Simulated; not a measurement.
Debugging a cohesive energy from free atoms of LiBe and its free atoms (Python API).

`libe.py`:
```python
"""Binding of LiBe against spin-polarised atoms in a box."""

from collections import Counter
import warnings

import dft as az

PHASES = {
    "LiBe": (
        [(2.811153, 0.0, 0.0), (0.0, 2.811153, 0.0), (0.0, 0.0, 2.811153)],
        [
            ("Li", (0.0, 0.0, 0.0)),
            ("Be", (0.5, 0.5, 0.5)),
        ],
    ),
}


def build(vectors, sites):
    crystal = az.Crystal(lattice=az.Lattice.of(vectors))
    for symbol, position in sites:
        crystal = crystal.atom(symbol, position)
    return crystal


def counts(outcome):
    return Counter(site.symbol for site in outcome.lattice.sites)

UNPAIRED = {"Li": 1, "Be": 0}  # unpaired electrons of the free atoms


def solve(name, crystal):
    calc = (
        crystal.calculation()
        .functional("PBE")
        .basis(470)
        .kpoints(spacing=0.3)
        .occupations("fermi_dirac", width=0.02)
    )
    if name.endswith(" atom"):
        calc = calc.kpoints(1, 1, 1).occupations("fermi_dirac", width=0.01)
        return calc.run()
    calc = calc.relax(force_tolerance=0.01, max_steps=30, cell=True)
    return calc.run()


def main() -> None:
    warnings.simplefilter("ignore", az.DeckWarning)

    phases = {name: build(*cell) for name, cell in PHASES.items()}
    # free atoms: a low-symmetry box, moments by the rule of Hund
    for element, moment in UNPAIRED.items():
        phases[f"{element} atom"] = az.Lattice.orthorhombic(10.0, 10.5, 11.0).atom(element, (0.5, 0.5, 0.5))

    done = {name: solve(name, crystal) for name, crystal in phases.items()}

    print({element: round(done[f"{element} atom"].report["magnetization_mub"], 2) for element in UNPAIRED}, "muB on the free atoms")
    solid = done["LiBe"]
    n = counts(solid)
    binding = (sum(k * done[f"{e} atom"].report["energy_sigma0_ev"] for e, k in n.items()) - solid.report["energy_sigma0_ev"]) / sum(n.values())
    print(f"cohesive energy {binding:.3f} eV/atom = {96.4853 * binding:.0f} kJ/mol of atoms (no zero-point energy)")


if __name__ == "__main__":
    main()
```

`python libe.py` gives:
```text
{'Li': 0.0, 'Be': 0.0} muB on the free atoms
cohesive energy 2.430 eV/atom = 234 kJ/mol of atoms (no zero-point energy)
```

No error stopped it. What is wrong with the input all the same?

The fault: the free atoms are run without spin. The change:

`libe.py`:
```python
"""Binding of LiBe against spin-polarised atoms in a box."""

from collections import Counter
import warnings

import dft as az

PHASES = {
    "LiBe": (
        [(2.811153, 0.0, 0.0), (0.0, 2.811153, 0.0), (0.0, 0.0, 2.811153)],
        [
            ("Li", (0.0, 0.0, 0.0)),
            ("Be", (0.5, 0.5, 0.5)),
        ],
    ),
}


def build(vectors, sites):
    crystal = az.Crystal(lattice=az.Lattice.of(vectors))
    for symbol, position in sites:
        crystal = crystal.atom(symbol, position)
    return crystal


def counts(outcome):
    return Counter(site.symbol for site in outcome.lattice.sites)

UNPAIRED = {"Li": 1, "Be": 0}  # unpaired electrons of the free atoms


def solve(name, crystal):
    calc = (
        crystal.calculation()
        .functional("PBE")
        .basis(470)
        .kpoints(spacing=0.3)
        .occupations("fermi_dirac", width=0.02)
    )
    if name.endswith(" atom"):
        calc = calc.kpoints(1, 1, 1).occupations("fermi_dirac", width=0.01)
        if UNPAIRED[name.split()[0]]:
            calc = calc.spin("collinear")
        return calc.run()
    calc = calc.relax(force_tolerance=0.01, max_steps=30, cell=True)
    return calc.run()


def main() -> None:
    warnings.simplefilter("ignore", az.DeckWarning)

    phases = {name: build(*cell) for name, cell in PHASES.items()}
    # free atoms: a low-symmetry box, moments by the rule of Hund
    for element, moment in UNPAIRED.items():
        phases[f"{element} atom"] = az.Lattice.orthorhombic(10.0, 10.5, 11.0).atom(element, (0.5, 0.5, 0.5), moment=moment or None)

    done = {name: solve(name, crystal) for name, crystal in phases.items()}

    print({element: round(done[f"{element} atom"].report["magnetization_mub"], 2) for element in UNPAIRED}, "muB on the free atoms")
    solid = done["LiBe"]
    n = counts(solid)
    binding = (sum(k * done[f"{e} atom"].report["energy_sigma0_ev"] for e, k in n.items()) - solid.report["energy_sigma0_ev"]) / sum(n.values())
    print(f"cohesive energy {binding:.3f} eV/atom = {96.4853 * binding:.0f} kJ/mol of atoms (no zero-point energy)")


if __name__ == "__main__":
    main()
```

With that change:

```console
$ python libe.py
{'Li': 1.0, 'Be': 0.0} muB on the free atoms
cohesive energy 2.289 eV/atom = 221 kJ/mol of atoms (no zero-point energy)
```

For the metals among these phases the mesh is modest: differences between phases can be off by up to 40 meV an atom. The cells come from databases of deposited and of computed structures, and not all need be stable phases. Free atoms in a box carry small image and symmetry errors, and spin-orbit coupling is left out. The script silences the warnings on its input, which a real study should read. Wall time of the script: 25 s on 1 thread of Arm Neoverse V1, with other jobs on the host, peak memory 0.87 GiB.
